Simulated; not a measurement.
# BeS+ (doublet): one geometry, many settings at distance S1–Be2 = 4.151 Å, part 2 of 2

Gaussian basis; the settings change from run to run. Earlier steps stand in the parts before.

## Step 5: BCCD(T) on UHF/cc-pVDZ

Input file in.yaml:

```yaml
crystal:
  periodic: [false, false, false]
  atoms:
    - {symbol: S, position_ang: [0.000000, 0.000000, 0.000000]}
    - {symbol: Be, position_ang: [0.000000, 0.000000, 4.151000]}
basis:
  gaussian: {orbitals: cc-pVDZ}
total_charge: 1
magnetization: {spin_polarized: true, initial_magnetization: 1}
correlation: {method: bccd_t, electrons: all, diis_vectors: 1}
scf: {lower_state_search: off}
output: {forces: true}
```

On the command line:

```
dft run in.yaml --threads 1 --pin off --events-out ev --progress --plain --max-ram 2393MiB
```

Standard output:

```text
Functional definition: HF
  name "HF"
  cite "Fock, Z. Phys. 61, 126 (1930) doi:10.1007/BF01340294"
  parent pbe
  exchange = exact_x
  correlation = 0
these checks for a lower state are left out or cut short: starts, cluster_reference, orbital_swaps, neighbouring_geometries, increment
322 factors; integrals over basis functions are off by at most 3.1e-4 eV
mean field evaluation 1: about -11191.9062 eV, gradient 2.1e1 eV
mean field evaluation 2: about -11191.9303 eV, gradient 2.0e1 eV
mean field evaluation 4: about -11195.0480 eV, gradient 1.2e1 eV
mean field evaluation 8: about -11202.6320 eV, gradient 4.3e0 eV
mean field evaluation 16: about -11204.8983 eV, gradient 9.3e-2 eV
mean field evaluation 32: about -11204.8766 eV, gradient 5.5e0 eV
mean field -11205.13999910 eV, -411.7812998504 hartree, gradient 2.7e-6 eV, S^2 1.759806; 1 other end points of the search recorded, 0 dependent functions left out
reference -11205.13999910 eV, -411.7812998504 hartree; 10, 9 occupied and 22, 23 virtual orbitals, 322 factors
second order -2.48370378 eV of doubles, -0.00000000 eV of singles
cycle   1  -2.87042495 eV  change   -3.9e-1 eV  update   4.3e-2
cycle   2  -2.97852400 eV  change   -1.1e-1 eV  update   1.6e-2
cycle   3  -2.97936474 eV  change   -8.4e-4 eV  update   1.0e-2
cycle   4  -2.98584412 eV  change   -6.5e-3 eV  update   6.6e-3
cycle   5  -2.98774772 eV  change   -1.9e-3 eV  update   5.8e-3
cycle   6  -2.99066316 eV  change   -2.9e-3 eV  update   4.5e-3
cycle   7  -2.99125525 eV  change   -5.9e-4 eV  update   3.8e-3
cycle   8  -2.99185308 eV  change   -6.0e-4 eV  update   2.8e-3
cycle   9  -2.99194045 eV  change   -8.7e-5 eV  update   2.6e-3
cycle  10  -2.99241858 eV  change   -4.8e-4 eV  update   2.1e-3
cycle  11  -2.99258071 eV  change   -1.6e-4 eV  update   1.8e-3
cycle  12  -2.99281936 eV  change   -2.4e-4 eV  update   1.3e-3
cycle  13  -2.99283444 eV  change   -1.5e-5 eV  update   1.1e-3
cycle  14  -2.99300051 eV  change   -1.7e-4 eV  update   9.2e-4
cycle  15  -2.99309054 eV  change   -9.0e-5 eV  update   7.8e-4
cycle  16  -2.99318238 eV  change   -9.2e-5 eV  update   5.5e-4
cycle  17  -2.99318577 eV  change   -3.4e-6 eV  update   5.0e-4
cycle  18  -2.99324440 eV  change   -5.9e-5 eV  update   3.9e-4
cycle  19  -2.99329411 eV  change   -5.0e-5 eV  update   3.4e-4
cycle  20  -2.99332576 eV  change   -3.2e-5 eV  update   2.4e-4
cycle  21  -2.99332646 eV  change   -7.0e-7 eV  update   2.2e-4
cycle  22  -2.99334605 eV  change   -2.0e-5 eV  update   1.8e-4
cycle  23  -2.99337072 eV  change   -2.5e-5 eV  update   1.6e-4
cycle  24  -2.99338269 eV  change   -1.2e-5 eV  update   1.2e-4
cycle  25  -2.99338105 eV  change    1.6e-6 eV  update   1.1e-4
cycle  26  -2.99338635 eV  change   -5.3e-6 eV  update   9.7e-5
cycle  27  -2.99339261 eV  change   -6.3e-6 eV  update   9.0e-5
cycle  28  -2.99340152 eV  change   -8.9e-6 eV  update   6.9e-5
cycle  29  -2.99339824 eV  change    3.3e-6 eV  update   6.3e-5
cycle  30  -2.99339959 eV  change   -1.4e-6 eV  update   5.5e-5
cycle  31  -2.99339952 eV  change    7.5e-8 eV  update   5.1e-5
cycle  32  -2.99340560 eV  change   -6.1e-6 eV  update   4.0e-5
cycle  33  -2.99340279 eV  change    2.8e-6 eV  update   3.6e-5
cycle  34  -2.99340365 eV  change   -8.7e-7 eV  update   3.1e-5
cycle  35  -2.99340404 eV  change   -3.8e-7 eV  update   2.9e-5
cycle  36  -2.99340799 eV  change   -4.0e-6 eV  update   2.4e-5
cycle  37  -2.99340591 eV  change    2.1e-6 eV  update   2.0e-5
cycle  38  -2.99340664 eV  change   -7.3e-7 eV  update   1.8e-5
cycle  39  -2.99340677 eV  change   -1.2e-7 eV  update   1.7e-5
cycle  40  -2.99340927 eV  change   -2.5e-6 eV  update   1.4e-5
cycle  41  -2.99340786 eV  change    1.4e-6 eV  update   1.2e-5
cycle  42  -2.99340841 eV  change   -5.4e-7 eV  update   1.0e-5
cycle  43  -2.99340843 eV  change   -2.7e-8 eV  update   9.4e-6
cycle  44  -2.99340989 eV  change   -1.5e-6 eV  update   8.6e-6
cycle  45  -2.99340910 eV  change    8.0e-7 eV  update   6.9e-6
cycle  46  -2.99340952 eV  change   -4.3e-7 eV  update   6.2e-6
cycle  47  -2.99340955 eV  change   -2.9e-8 eV  update   5.5e-6
cycle  48  -2.99341019 eV  change   -6.4e-7 eV  update   5.2e-6
cycle  49  -2.99340979 eV  change    4.0e-7 eV  update   4.1e-6
cycle  50  -2.99341011 eV  change   -3.1e-7 eV  update   3.7e-6
cycle  51  -2.99341009 eV  change    1.4e-8 eV  update   3.2e-6
cycle  52  -2.99341041 eV  change   -3.2e-7 eV  update   3.1e-6
cycle  53  -2.99341037 eV  change    4.7e-8 eV  update   2.5e-6
cycle  54  -2.99341050 eV  change   -1.3e-7 eV  update   2.1e-6
cycle  55  -2.99341048 eV  change    2.0e-8 eV  update   1.9e-6
cycle  56  -2.99341059 eV  change   -1.1e-7 eV  update   1.7e-6
cycle  57  -2.99341056 eV  change    2.3e-8 eV  update   1.5e-6
cycle  58  -2.99341069 eV  change   -1.3e-7 eV  update   1.2e-6
cycle  59  -2.99341066 eV  change    3.0e-8 eV  update   1.1e-6
cycle  60  -2.99341069 eV  change   -3.0e-8 eV  update   9.7e-7
cycle  61  -2.99341083 eV  change   -1.3e-7 eV  update   8.8e-7
cycle  62  -2.99341082 eV  change    3.2e-9 eV  update   6.8e-7
cycle  63  -2.99341079 eV  change    2.7e-8 eV  update   6.2e-7
cycle  64  -2.99341080 eV  change   -3.8e-9 eV  update   5.4e-7
cycle  65  -2.99341082 eV  change   -2.4e-8 eV  update   5.1e-7
cycle  66  -2.99341088 eV  change   -5.4e-8 eV  update   3.8e-7
cycle  67  -2.99341085 eV  change    2.7e-8 eV  update   3.4e-7
cycle  68  -2.99341087 eV  change   -1.6e-8 eV  update   3.0e-7
cycle  69  -2.99341088 eV  change   -1.3e-8 eV  update   2.8e-7
cycle  70  -2.99341089 eV  change   -1.2e-8 eV  update   2.3e-7
cycle  71  -2.99341087 eV  change    2.2e-8 eV  update   2.0e-7
cycle  72  -2.99341087 eV  change   2.3e-10 eV  update   1.8e-7
cycle  73  -2.99341087 eV  change   7.7e-10 eV  update   1.7e-7
cycle  74  -2.99341087 eV  change  -9.6e-10 eV  update   1.4e-7
cycle  75  -2.99341085 eV  change    1.5e-8 eV  update   9.9e-8
perturbative correction -0.04711161 eV, -0.0017313196 hartree
the calculation of the forces begins
Total energy: -11208.18052156 eV, -411.8930369898 hartree
Atom 0 at     0.000000     0.000000     0.000000 Å, force     0.000000    -0.000000     0.330522 eV/Å
Atom 1 at     0.000000     0.000000     4.151000 Å, force    -0.000000     0.000000    -0.330522 eV/Å
Dipole moment:    -0.000000     0.000000     2.934906 e Å
Checks for a lower state left out: starts, cluster_reference, orbital_swaps, neighbouring_geometries, increment
```

Wall time 7.5 s (1 thread of Arm Neoverse V2, shared host).

From the report: ⟨S²⟩ of the determinant 1.760 (pure doublet: 0.75); correlation -3.0405 eV; largest double amplitude 0.05. The determinant is far from a pure spin state, so its energy mixes those of several spin states (harmless only where they are near-degenerate, as at dissociation).

## Step 6: HF/aug-cc-pVDZ

Input file in.yaml:

```yaml
crystal:
  periodic: [false, false, false]
  atoms:
    - {symbol: S, position_ang: [0.000000, 0.000000, 0.000000]}
    - {symbol: Be, position_ang: [0.000000, 0.000000, 4.151000]}
basis:
  gaussian: {orbitals: aug-cc-pVDZ}
total_charge: 1
magnetization: {spin_polarized: false, initial_magnetization: 1}
hamiltonian: {xc: hf}
accuracy: high
output: {orbitals: {seedname: orbitals}}
```

The command is unchanged.

Standard output:

```text
Functional definition: HF
  name "HF"
  cite "Fock, Z. Phys. 61, 126 (1930) doi:10.1007/BF01340294"
  parent pbe
  exchange = exact_x
  correlation = 0
878 factors; integrals over basis functions are off by at most 3.3e-9 eV
mean field evaluation 1: about -11192.0154 eV, gradient 2.8e1 eV
mean field evaluation 2: about -11192.0198 eV, gradient 2.8e1 eV
mean field evaluation 4: about -11202.6460 eV, gradient 4.5e0 eV
mean field evaluation 8: about -11202.9152 eV, gradient 7.1e-1 eV
mean field evaluation 16: about -11202.9179 eV, gradient 3.4e-9 eV
mean field evaluation 32: about -11202.9176 eV, gradient 1.0e-1 eV
mean field evaluation 64: about -11199.4015 eV, gradient 1.5e1 eV
mean field evaluation 96: about -11194.9394 eV, gradient 3.1e1 eV
mean field evaluation 128: about -11200.5454 eV, gradient 6.5e0 eV
mean field evaluation 160: about -11191.7610 eV, gradient 1.6e1 eV
mean field evaluation 192: about -11200.6760 eV, gradient 2.6e0 eV
mean field evaluation 224: about -11197.1007 eV, gradient 5.9e0 eV
mean field -11202.91789630 eV, -411.6996390785 hartree, gradient 2.2e-8 eV, S^2 0.750000; 6 other end points of the search recorded, 0 dependent functions left out
reference -11202.91789630 eV, -411.6996390785 hartree; 10, 9 occupied and 40, 41 virtual orbitals, 878 factors
Total energy: -11202.91789630 eV, -411.6996390785 hartree
```

Wall time 1.6 s (1 thread of Arm Neoverse V2, shared host).

## Step 7: All runs side by side

 † marks a result that the program doubts.

```csv
level,correlated,functions,energy (eV),time
"NEVPT2(3,4)/def2-SVP †",outside noble gas,27,-11203.6159,2.6 s
MP2 on UHF/6-31++G**,valence,42,-11206.5624,0.18 s
BCCD(T) on UHF/cc-pVDZ,valence,32,-11208.0292,3.9 s
BCCD(T) on UHF/cc-pVDZ,all,32,-11208.1805,7.5 s
HF/aug-cc-pVDZ,,50,-11202.9179,1.6 s
```

## Step 8: Results

The summary covers parts 1 to 2.

```
quantity                          value
    runs                              5
quickest   MP2 on UHF/6-31++G**, 0.18 s
 slowest  BCCD(T) on UHF/cc-pVDZ, 7.5 s
```

What this shows: Total energies in different bases, with other cores or another treatment of relativity can't be set against each other. BCCD(T) on UHF/cc-pVDZ took 42 times as long as MP2 on UHF/6-31++G**; the jobs differ in more than the method.
